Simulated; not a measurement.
# CoB2W2: relaxation and properties, part 3 of 4

This session takes CoB2W2 and sets out to find the equilibrium cell and see whether it has a gap, which orbitals make up the states near it and how charge is shared.

DFT r2SCAN, scalar-relativistic, plane waves, PAW. The steps go on from the part before.

## 4. The relaxation

The input, input.yaml:

```yaml
crystal:
  lattice:
    - [-1.5834185728, 2.2704304284, 3.5329060603]
    - [1.5834185728, -2.2704304284, 3.5329060603]
    - [1.5834185728, 2.2704304284, -3.5329060603]
  atoms:
    - { symbol: Co, position: [0.0, 0.0, 0.0] }
    - { symbol: B, position: [0.7065588008, 0.5, 0.2065588008] }
    - { symbol: B, position: [0.2934411992, 0.5, 0.7934411992] }
    - { symbol: W, position: [0.2988006436, 0.7988006436, 0.5] }
    - { symbol: W, position: [0.7011993564, 0.2011993564, 0.5] }
basis:
  ecutwfc: 500
kpoints:
  mp_grid: { grid: [14, 14, 14] }
hamiltonian:
  xc: r2scan
scf:
  occupations: { method: gaussian, width: 0.1 }
output:
  forces: true
  stress: true
  eigenvalues: true
relax:
  adjacent_minimum: "off"
  f_tol: 0.005
  max_steps: 80
  cell: { stress_tol: 0.05 }
```

Command:

```
$ dft run input.yaml --threads 1 --pin off --max-ram 2560MiB --backend cpu --events-out ev --progress --plain --runs-dir out
```

The program printed:

```text
Warning: RAYON_NUM_THREADS=1 ignored (pool sized by the plan → 1); use --threads N
Engine: dft, x86_64-unknown-linux-gnu
Pseudopotentials: kind: paw
Pseudopotential: Co, paw, valence charge 17, recommended cutoff 500 eV (meta_gga), Co.paw
Pseudopotential: B, paw, valence charge 3, recommended cutoff 500 eV (meta_gga), B.paw
Pseudopotential: W, paw, valence charge 14, recommended cutoff 500 eV (meta_gga), W.paw
Functional definition: r2SCAN
  parameter k0 = 0.174
  parameter k1 = 0.065
  parameter a1 = 4.9479
  exchange = r2scan_x(k0 = k0, k1 = k1, a1 = a1)
  correlation = r2scan_c
Crystal: 5 atoms, lattice volume = 50.804 Å³
Basis set: ecut = 500 eV, 1305 PW (Γ), exchange–correlation on 144×144×144 points (64 copies of the dense FFT grid, shifted against one another)
Bands: 31, of which v1, the nominal top of the filled ones, is band 26 counted from 1 (25 counted from 0)
Symmetry: 8 space group operations
Space group: Immm (ITA 71), of the structure as read, at distance tolerance 3.7e-5 Å
k-points: 428 of 2744
Non-local potential: Co, projectors of the file, l = 0: 3, l = 1: 2, l = 2: 3, l = 3: 1
Non-local potential: B, projectors of the file, l = 0: 2, l = 1: 2, l = 2: 1
Non-local potential: W, projectors of the file, l = 0: 3, l = 1: 2, l = 2: 2, l = 3: 1
PAW form: soft (Blöchl's): semilocal exchange-correlation on the pseudo side does not see the compensation charge
PAW frozen core: Co, regenerated for the run's functional (the file was generated under x = pbe(κ = 0.804, μ = 0.2195149727645171), c = pbe(β = 0.06672455060314922))
PAW frozen core: B, regenerated for the run's functional (the file was generated under x = pbe(κ = 0.804, μ = 0.2195149727645171), c = pbe(β = 0.06672455060314922))
PAW frozen core: W, regenerated for the run's functional (the file was generated under x = pbe(κ = 0.804, μ = 0.2195149727645171), c = pbe(β = 0.06672455060314922))
PAW one-centre angular grid: Co, 590 points (default); XC on 160 Gauss nodes
PAW one-centre angular grid: B, 302 points (default); XC on 160 Gauss nodes
PAW one-centre angular grid: W, 590 points (default); XC on 160 Gauss nodes
Initial density: superposition of atomic densities (neutral atoms: chi_scale 0, normalization atom), corrected by the library's trained network
Initial wavefunctions: pseudopotential atomic-orbital guess
Functional: x = r2scan, c = r2scan; τ floored in thin density (d = 2e-4 eV/Å³)
SCF iter   1: F=—  HF=-26241.282198 eV  |F-HF|=—  |Δ(HF+E_count)|=         —  Δρ=1.79e-2  dr2=1.24e-1  dr2_τ=3.51e-1  ethr=1.77e-3  ⟨swp⟩=5.5  Hψ=52942  notcnv=0
preconditioner: auto → Kerker (q_TF=auto, 2.730 Å⁻¹)  [metal: Δε(μ)=0.004 eV  Ē_g=6.981 eV  σ=0.100 eV  W_gap=0.02  n_scr=14 (ndim 8)  ℏωp=27.1 eV  f_vac=0.000  D(μ)=2.43/eV (n_scr^D=16)]
SCF iter   2: F=—  HF=-26241.407342 eV  |F-HF|=—  |Δ(HF+E_count)|=   1.25e-1  Δρ=2.22e-2  dr2=1.89e-1  dr2_τ=2.92e-3  ethr=2.43e-4  ⟨swp⟩=2.0  Hψ=24417  notcnv=0  defer=399
SCF iter   3: F=—  HF=-26241.394113 eV  |F-HF|=—  |Δ(HF+E_count)|=   1.32e-2  Δρ=7.94e-3  dr2=2.45e-2  dr2_τ=4.28e-4  ethr=2.43e-4  ⟨swp⟩=2.0  Hψ=17781  notcnv=0  defer=399
SCF iter   4: F=—  HF=-26241.393715 eV  |F-HF|=—  |Δ(HF+E_count)|=   3.99e-4  Δρ=1.78e-3  dr2=7.55e-4  dr2_τ=1.33e-4  ethr=4.81e-5  ⟨swp⟩=2.0  Hψ=16743  notcnv=0  defer=399
SCF iter   5: F=—  HF=-26241.394083 eV  |F-HF|=—  |Δ(HF+E_count)|=   3.69e-4  Δρ=1.90e-3  dr2=1.20e-3  dr2_τ=4.58e-5  ethr=1.48e-6  ⟨swp⟩=2.0  Hψ=18333  notcnv=0  defer=399
SCF iter   6: F=—  HF=-26241.394077 eV  |F-HF|=—  |Δ(HF+E_count)|=   6.19e-6  Δρ=3.11e-4  dr2=2.61e-5  dr2_τ=2.55e-6  ethr=1.48e-6  ⟨swp⟩=2.0  Hψ=15153  notcnv=0  defer=399
SCF iter   7: F=—  HF=-26241.394067 eV  |F-HF|=—  |Δ(HF+E_count)|=   9.99e-6  Δρ=2.98e-4  dr2=3.14e-5  dr2_τ=3.73e-7  ethr=5.13e-8  ⟨swp⟩=2.6  Hψ=23532  notcnv=0  defer=398
SCF iter   8: F=—  HF=-26241.394068 eV  |F-HF|=—  |Δ(HF+E_count)|=   7.81e-7  Δρ=6.93e-5  dr2=1.41e-6  dr2_τ=6.26e-8  ethr=5.13e-8  ⟨swp⟩=1.2  Hψ=12965  notcnv=0  defer=398
SCF iter   9: F=—  HF=-26241.394068 eV  |F-HF|=—  |Δ(HF+E_count)|=   3.22e-7  Δρ=2.30e-5  dr2=1.65e-7  dr2_τ=5.30e-9  ethr=2.76e-9  ⟨swp⟩=2.3  Hψ=23297  notcnv=0  defer=398
SCF iter  10: F=-26241.394068 eV  HF=-26241.394068 eV  |F-HF|=1.24e-10  |Δ(HF+E_count)|=   1.90e-8  Δρ=2.12e-6  dr2=1.18e-9  dr2_τ=3.59e-10  ethr=1.96e-10  ⟨swp⟩=8.7  Hψ=48919  notcnv=0
SCF 1 converged in 10 iterations: F = -26241.394068 eV  dr2 = 1.18e-9
relax step   1: F+E_penalty+E_count = -26241.39406839 eV  Δ(F+E_penalty+E_count) = +0.000e0 eV  max|allowed force component| = 2.035e-2 eV/Å  Δτ_max = 0.0000 Å  P = -0.046 GPa  Ω = 50.804 Å³  (10 SCF iters, dr2 threshold 1.00e-7 eV, accepted)
Crystal: 5 atoms, lattice volume = 50.795 Å³
Initial density: handed on by an earlier stage of this run
Initial wavefunctions: those handed on with the density
iter 1 solved again at ethr=3.30e-8 eV; its pass at ethr=3.10e-3 eV (dr2=1.69e-5 eV) is discarded
SCF iter   1: F=—  HF=-26241.394075 eV  |F-HF|=—  |Δ(HF+E_count)|=         —  Δρ=1.69e-4  dr2=1.69e-5  dr2_τ=5.26e-5  ethr=3.30e-8  ⟨swp⟩=2.0  Hψ=63658  notcnv=0
preconditioner: auto → Kerker (q_TF=auto, 2.730 Å⁻¹)  [metal: Δε(μ)=0.005 eV  Ē_g=6.986 eV  σ=0.100 eV  W_gap=0.03  n_scr=14 (ndim 8)  ℏωp=27.1 eV  f_vac=0.000  D(μ)=2.39/eV (n_scr^D=16)]
SCF iter   2: F=—  HF=-26241.394097 eV  |F-HF|=—  |Δ(HF+E_count)|=   2.18e-5  Δρ=2.70e-4  dr2=2.48e-5  dr2_τ=5.00e-7  ethr=3.30e-8  ⟨swp⟩=2.4  Hψ=21741  notcnv=0
SCF iter   3: F=—  HF=-26241.394095 eV  |F-HF|=—  |Δ(HF+E_count)|=   1.57e-6  Δρ=9.68e-5  dr2=5.88e-6  dr2_τ=4.54e-8  ethr=3.30e-8  ⟨swp⟩=2.0  Hψ=16111  notcnv=0
SCF iter   4: F=—  HF=-26241.394094 eV  |F-HF|=—  |Δ(HF+E_count)|=   6.07e-7  Δρ=2.41e-5  dr2=4.48e-7  dr2_τ=2.93e-8  ethr=1.15e-8  ⟨swp⟩=1.0  Hψ=13283  notcnv=0
SCF iter   5: F=—  HF=-26241.394094 eV  |F-HF|=—  |Δ(HF+E_count)|=   1.01e-7  Δρ=1.76e-5  dr2=1.17e-7  dr2_τ=2.08e-9  ethr=8.79e-10  ⟨swp⟩=2.0  Hψ=18489  notcnv=0
SCF iter   6: F=-26241.394094 eV  HF=-26241.394094 eV  |F-HF|=1.56e-9  |Δ(HF+E_count)|=   1.13e-8  Δρ=2.75e-6  dr2=2.92e-9  dr2_τ=1.05e-10  ethr=5.07e-11  ⟨swp⟩=3.2  Hψ=49769  notcnv=0
SCF 2 converged in 6 iterations: F = -26241.394094 eV  dr2 = 2.92e-9
relax step   2: F+E_penalty+E_count = -26241.39409434 eV  Δ(F+E_penalty+E_count) = -2.595e-5 eV  max|allowed force component| = 1.512e-2 eV/Å  Δτ_max = 0.0006 Å  P = +0.020 GPa  Ω = 50.795 Å³  energy of the carried Pulay correction = +4.869e-6 eV  (6 SCF iters, dr2 threshold 2.59e-8 eV, accepted)
Crystal: 5 atoms, lattice volume = 50.793 Å³
iter 1 solved again at ethr=2.64e-8 eV; its pass at ethr=3.10e-3 eV (dr2=1.35e-5 eV) is discarded
SCF iter   1: F=—  HF=-26241.394111 eV  |F-HF|=—  |Δ(HF+E_count)|=         —  Δρ=1.17e-4  dr2=1.32e-5  dr2_τ=8.34e-6  ethr=2.64e-8  ⟨swp⟩=2.5  Hψ=59153  notcnv=0
preconditioner: auto → Kerker (q_TF=auto, 2.730 Å⁻¹)  [metal: Δε(μ)=0.007 eV  Ē_g=6.986 eV  σ=0.100 eV  W_gap=0.04  n_scr=14 (ndim 8)  ℏωp=27.1 eV  f_vac=0.000  D(μ)=2.39/eV (n_scr^D=16)]
SCF iter   2: F=—  HF=-26241.394112 eV  |F-HF|=—  |Δ(HF+E_count)|=   1.27e-6  Δρ=1.46e-4  dr2=8.77e-6  dr2_τ=1.36e-7  ethr=2.60e-8  ⟨swp⟩=2.3  Hψ=17878  notcnv=0
SCF iter   3: F=—  HF=-26241.394112 eV  |F-HF|=—  |Δ(HF+E_count)|=   1.01e-7  Δρ=1.84e-4  dr2=1.70e-5  dr2_τ=1.44e-7  ethr=1.72e-8  ⟨swp⟩=2.0  Hψ=17357  notcnv=0
SCF iter   4: F=—  HF=-26241.394110 eV  |F-HF|=—  |Δ(HF+E_count)|=   1.69e-6  Δρ=2.05e-5  dr2=1.49e-7  dr2_τ=7.29e-9  ethr=1.72e-8  ⟨swp⟩=2.0  Hψ=18360  notcnv=0
SCF iter   5: F=—  HF=-26241.394110 eV  |F-HF|=—  |Δ(HF+E_count)|=   1.00e-8  Δρ=1.19e-5  dr2=5.40e-8  dr2_τ=3.05e-9  ethr=2.92e-10  ⟨swp⟩=2.0  Hψ=18743  notcnv=0
SCF iter   6: F=-26241.394110 eV  HF=-26241.394110 eV  |F-HF|=1.22e-9  |Δ(HF+E_count)|=  8.51e-10  Δρ=2.32e-6  dr2=2.21e-9  dr2_τ=3.53e-11  ethr=2.80e-11  ⟨swp⟩=3.1  Hψ=46533  notcnv=0
SCF 3 converged in 6 iterations: F = -26241.394110 eV  dr2 = 2.21e-9
relax step   3: F+E_penalty+E_count = -26241.39411040 eV  Δ(F+E_penalty+E_count) = -1.606e-5 eV  max|allowed force component| = 3.393e-3 eV/Å  Δτ_max = 0.0007 Å  P = +0.024 GPa  Ω = 50.793 Å³  energy of the carried Pulay correction = +5.817e-6 eV  (6 SCF iters, dr2 threshold 1.43e-8 eV, accepted)
Crystal: 5 atoms, lattice volume = 50.796 Å³
iter 1 solved again at ethr=5.32e-9 eV; its pass at ethr=3.10e-3 eV (dr2=2.71e-6 eV) is discarded
SCF iter   1: F=—  HF=-26241.394108 eV  |F-HF|=—  |Δ(HF+E_count)|=         —  Δρ=6.05e-5  dr2=2.64e-6  dr2_τ=6.15e-6  ethr=5.32e-9  ⟨swp⟩=2.9  Hψ=63512  notcnv=0
preconditioner: auto → Kerker (q_TF=auto, 2.730 Å⁻¹)  [metal: Δε(μ)=0.007 eV  Ē_g=6.986 eV  σ=0.100 eV  W_gap=0.04  n_scr=14 (ndim 8)  ℏωp=27.1 eV  f_vac=0.000  D(μ)=2.40/eV (n_scr^D=16)]
SCF iter   2: F=—  HF=-26241.394110 eV  |F-HF|=—  |Δ(HF+E_count)|=   2.12e-6  Δρ=9.57e-5  dr2=3.35e-6  dr2_τ=4.47e-8  ethr=5.18e-9  ⟨swp⟩=2.1  Hψ=19464  notcnv=0
SCF iter   3: F=—  HF=-26241.394110 eV  |F-HF|=—  |Δ(HF+E_count)|=   2.04e-7  Δρ=4.45e-5  dr2=1.26e-6  dr2_τ=1.11e-8  ethr=5.18e-9  ⟨swp⟩=2.0  Hψ=15991  notcnv=0
SCF iter   4: F=—  HF=-26241.394110 eV  |F-HF|=—  |Δ(HF+E_count)|=   1.56e-7  Δρ=1.23e-5  dr2=1.41e-7  dr2_τ=4.26e-9  ethr=2.47e-9  ⟨swp⟩=1.1  Hψ=13305  notcnv=0
SCF iter   5: F=—  HF=-26241.394110 eV  |F-HF|=—  |Δ(HF+E_count)|=   3.51e-8  Δρ=3.49e-6  dr2=1.04e-8  dr2_τ=2.43e-10  ethr=2.76e-10  ⟨swp⟩=2.0  Hψ=17447  notcnv=0
SCF iter   6: F=-26241.394110 eV  HF=-26241.394110 eV  |F-HF|=2.44e-10  |Δ(HF+E_count)|=   3.07e-9  Δρ=9.46e-7  dr2=5.32e-10  dr2_τ=3.15e-11  ethr=1.23e-11  ⟨swp⟩=4.9  Hψ=46316  notcnv=0
SCF 4 converged in 6 iterations: F = -26241.394110 eV  dr2 = 5.32e-10
relax step   4: F+E_penalty+E_count = -26241.39410996 eV  Δ(F+E_penalty+E_count) = +4.419e-7 eV  max|allowed force component| = 2.396e-3 eV/Å  Δτ_max = 0.0002 Å  P = +0.001 GPa  Ω = 50.796 Å³  energy of the carried Pulay correction = +4.361e-6 eV  (6 SCF iters, dr2 threshold 6.27e-9 eV, accepted)
Initial wavefunctions: pseudopotential atomic-orbital guess (no wavefunctions were taken with the density)
iter 1 solved again at ethr=1.70e-7 eV; its pass at ethr=3.10e-3 eV (dr2=8.65e-5 eV) is discarded
SCF iter   1: F=—  HF=-26241.394106 eV  |F-HF|=—  |Δ(HF+E_count)|=         —  Δρ=1.50e-6  dr2=5.52e-10  dr2_τ=8.02e-10  ethr=1.70e-7  ⟨swp⟩=3.7  Hψ=89603  notcnv=0
eigensolver tolerance schedule: the retry pair's looser diagonalisation over-reported the residual by 156726.17 of it (diagonalisation noise at an unbounded share of the residual, at the tolerance the schedule requests for it); recorded, not acted on — ethr = c·dr2/N_el stays at c = 1.0e-1
SCF iter   2: F=—  HF=-26241.394105 eV  |F-HF|=—  |Δ(HF+E_count)|=   5.06e-7  Δρ=1.95e-6  dr2=1.32e-9  dr2_τ=6.01e-11  ethr=1.08e-12  ⟨swp⟩=4.3  Hψ=39463  notcnv=0
SCF iter   3: F=—  HF=-26241.394105 eV  |F-HF|=—  |Δ(HF+E_count)|=  9.46e-11  Δρ=2.51e-6  dr2=2.67e-9  dr2_τ=5.93e-11  ethr=1.08e-12  ⟨swp⟩=2.0  Hψ=24279  notcnv=0
SCF iter   4: F=—  HF=-26241.394105 eV  |F-HF|=—  |Δ(HF+E_count)|=  1.67e-10  Δρ=6.48e-7  dr2=2.23e-10  dr2_τ=1.16e-11  ethr=1.08e-12  ⟨swp⟩=2.0  Hψ=16021  notcnv=0
SCF iter   5: F=-26241.394105 eV  HF=-26241.394105 eV  |F-HF|=7.28e-12  |Δ(HF+E_count)|=  3.64e-12  Δρ=1.48e-7  dr2=1.88e-11  dr2_τ=1.74e-12  ethr=1.00e-12  ⟨swp⟩=4.3  Hψ=52748  notcnv=0
SCF 5 converged in 5 iterations: F = -26241.394105 eV  dr2 = 1.88e-11
relax step   5: F+E_penalty+E_count = -26241.39410505 eV  Δ(F+E_penalty+E_count) = +4.905e-6 eV  max|allowed force component| = 2.395e-3 eV/Å  Δτ_max = 0.0000 Å  P = +0.000 GPa  Ω = 50.796 Å³  stress off target by 9.79e-3 GPa  SCF on the basis re-selected at this cell (its energy is not comparable with the rows above)  (5 SCF iters)
basis re-selected at this cell: Δ(F+E_penalty+E_count) = +4.905e-6 eV, ΔP = -0.000 GPa vs the last step (what re-selecting the basis moved, of the pressure what is left beyond the Pulay correction that the steps carried, after the strain that the cell walked since its last selection, with what the two solves' SCF thresholds leave and, on support functions, any second-order correction that the steps lacked; it is no measure of the basis error at this ecutwfc). This SCF's stress stands 9.79e-3 GPa from its target on what of the cell is left free (relax.cell.stress_tol is 5.00e-2 GPa) and its largest allowed force component is 2.40e-3 eV/Å (relax.f_tol is 5.00e-3 eV/Å): within both
SCF converged after 5 iterations
Free energy (F): -26241.394105 eV
Harris-Foulkes:  -26241.394105 eV  (|F-HF|=7.28e-12)
Internal energy: -26241.382129 eV  (E = F + TS)
E sigma→0 (E₀):  -26241.388117 eV
Entropy (-TS):   -0.011976 eV (-2.395 meV/atom)
Fermi energy:    21.364013 eV
--- Per-component energies (eV) ---
  E_band       = -376.075023
  E_kinetic    = 1463.417524
  E_local      = -4520.512430  (includes V_loc(G=0)·N_el)
  E_nonlocal   = 478.276918
  E_hartree    = 1888.965062
  E_xc         = -723.430318
  E_vxc        = -839.768742  (∫ρ·V_xc dr)
  E_paw        = -18870.682449  (= ΣΔE_a)
  E_vpaw       = -781.331259  (= ΣTr[D̂ρ^β])
  E_aug_tail   = -0.000058  (compensation charges beyond the density's cutoff)
  E_vtau       = 45.913113  (kinetic-family band-sum trace: ∫τ·v_τ [+ j·A + Jᵃ·Aᵃ] dr)
  E_ewald      = -5955.908390
  E_core_change = -1.507988  (= ΣΔE_core)
  E_smearing   = -0.011976  (= −TS)
  E_closure    = -0.000000  (closes the sum)
  Σ components = -26241.394105   (vs F -26241.394105, Δ=0.00e0)
--- Forces (eV/Å), atoms counted from 1 ---
  atom   1  Co     0.00000000     0.00000000    -0.00000000
  atom   2  B      0.00000000    -0.00005169    -0.00000000
  atom   3  B      0.00000000     0.00005169     0.00000000
  atom   4  W      0.00000000    -0.00000000     0.00239527
  atom   5  W      0.00000000     0.00000000    -0.00239527
  max |Σ_I F_I| component: 0.00e0 eV/Å
--- Stress (GPa, compression-positive) ---
       -0.009794      -0.000000      -0.000000
       -0.000000       0.003040       0.000000
       -0.000000       0.000000       0.008242
  P = ⅓ Tr σ = 0.0005 GPa (0.005 kbar)
--- Band table (eV; the first three rows and the last of 428) ---
  k-point 0: bands = ["-77.2444", "-54.8844", "-54.7833", "-39.2704", "-39.0159", "-39.0121", "-18.8267", "-18.7050", "-18.4786", "-18.4014", "-18.2163", "-18.0840", "7.5805", "13.3604", "14.8749", "15.2655", "16.2816", "16.4644", "16.6108", "17.9291", "18.4348", "18.6378", "19.0750", "20.2921", "20.6457", "21.2875", "23.6390", "24.2305", "24.8402", "25.2073", "26.2619"]
  k-point 1: bands = ["-77.2444", "-54.8819", "-54.7847", "-39.2703", "-39.0159", "-39.0129", "-18.8095", "-18.7074", "-18.4897", "-18.3898", "-18.2387", "-18.0998", "7.7116", "13.1803", "15.0326", "15.3759", "15.9825", "16.5214", "16.8596", "17.8096", "18.3657", "18.7794", "19.0621", "20.3181", "20.6458", "21.1048", "23.6360", "24.1086", "24.6360", "25.5990", "26.4317"]
  k-point 2: bands = ["-77.2443", "-54.8751", "-54.7888", "-39.2701", "-39.0157", "-39.0150", "-18.7688", "-18.7143", "-18.5075", "-18.3624", "-18.3151", "-18.1293", "8.0885", "12.8109", "15.1124", "15.6751", "15.9431", "16.6553", "17.0676", "17.4639", "18.1625", "18.9817", "19.0683", "20.3634", "20.7574", "20.7574", "23.5299", "23.8274", "24.5050", "25.9539", "26.6184"]
  k-point 427: bands = ["-77.2444", "-54.8629", "-54.8051", "-39.2707", "-39.0146", "-39.0122", "-18.8664", "-18.7919", "-18.5227", "-18.3339", "-18.1729", "-18.0444", "9.8697", "12.3023", "12.8961", "15.5918", "16.2017", "16.4828", "17.8551", "18.4028", "18.5984", "19.1302", "19.1577", "20.3385", "20.6097", "21.3132", "21.6120", "21.9471", "23.1446", "23.4142", "23.9621"]
--- Relaxed structure (4 steps of the walk, 4 accepted, 1 SCFs on fresh bases) ---
  F+E_penalty+E_count = -26241.39410505 eV   max|allowed force component| = 2.395e-3 eV/Å   (the final SCF, on the basis selected at the relaxed cell)
  cell:  # Å, volume = 50.7958 Å³
    - [-1.5838510972373987, 2.269820776458309, 3.532332916239814]
    - [1.5838510972373987, -2.269820776458309, 3.532332916239814]
    - [1.5838510972373987, 2.269820776458309, -3.532332916239814]
  atoms:
    - { symbol: Co, position: [-2.8572731593233326e-21, 1.918042388440671e-21, -4.7753155477640365e-21] }
    - { symbol: B, position: [0.7068897026593655, 0.5000000000000001, 0.2068897026593653] }
    - { symbol: B, position: [0.2931102973406346, 0.5, 0.7931102973406345] }
    - { symbol: W, position: [0.29881459491175383, 0.798814594911754, 0.5000000000000001] }
    - { symbol: W, position: [0.7011854050882461, 0.20118540508824623, 0.5] }
```

Run time: 9.7 min. Hardware: 1 thread of an x86-64 CPU, shared host; peak memory 1.1 GiB.

The steps of the relaxation:

```
step  E - E(step 1) (eV/cell)  largest force component (eV/Å)  pressure (GPa)  volume (Å³)
   1                   0.0000                          0.0203           -0.05        50.80
   2                   0.0000                          0.0151            0.02        50.79
   3                   0.0000                          0.0034            0.02        50.79
   4                   0.0000                          0.0024            0.00        50.80
   5                   0.0000                          0.0024            0.00        50.80
```

Step 1 is the start. Step 5 repeats the geometry before it on a plane-wave basis chosen anew for that cell, so its energy need not be comparable with the rows above.

Lengths and angles in the start's conventional setting:

|  | before | after | change |
| --- | --- | --- | --- |
| a (Å) | 3.167 | 3.168 | 0.0 % |
| b (Å) | 4.541 | 4.540 | 0.0 % |
| c (Å) | 7.066 | 7.065 | 0.0 % |
| volume (Å³/atom) | 10.16 | 10.16 | 0.0 % |
| shortest distance (Å) | 1.876 | 1.878 | +0.1 % |
| space group (0.01 Å) | Immm | Immm | same |

Forces and stress were held to the start's 8 operations: a distortion of lower symmetry was not tested.

[end of part 3 of 4]
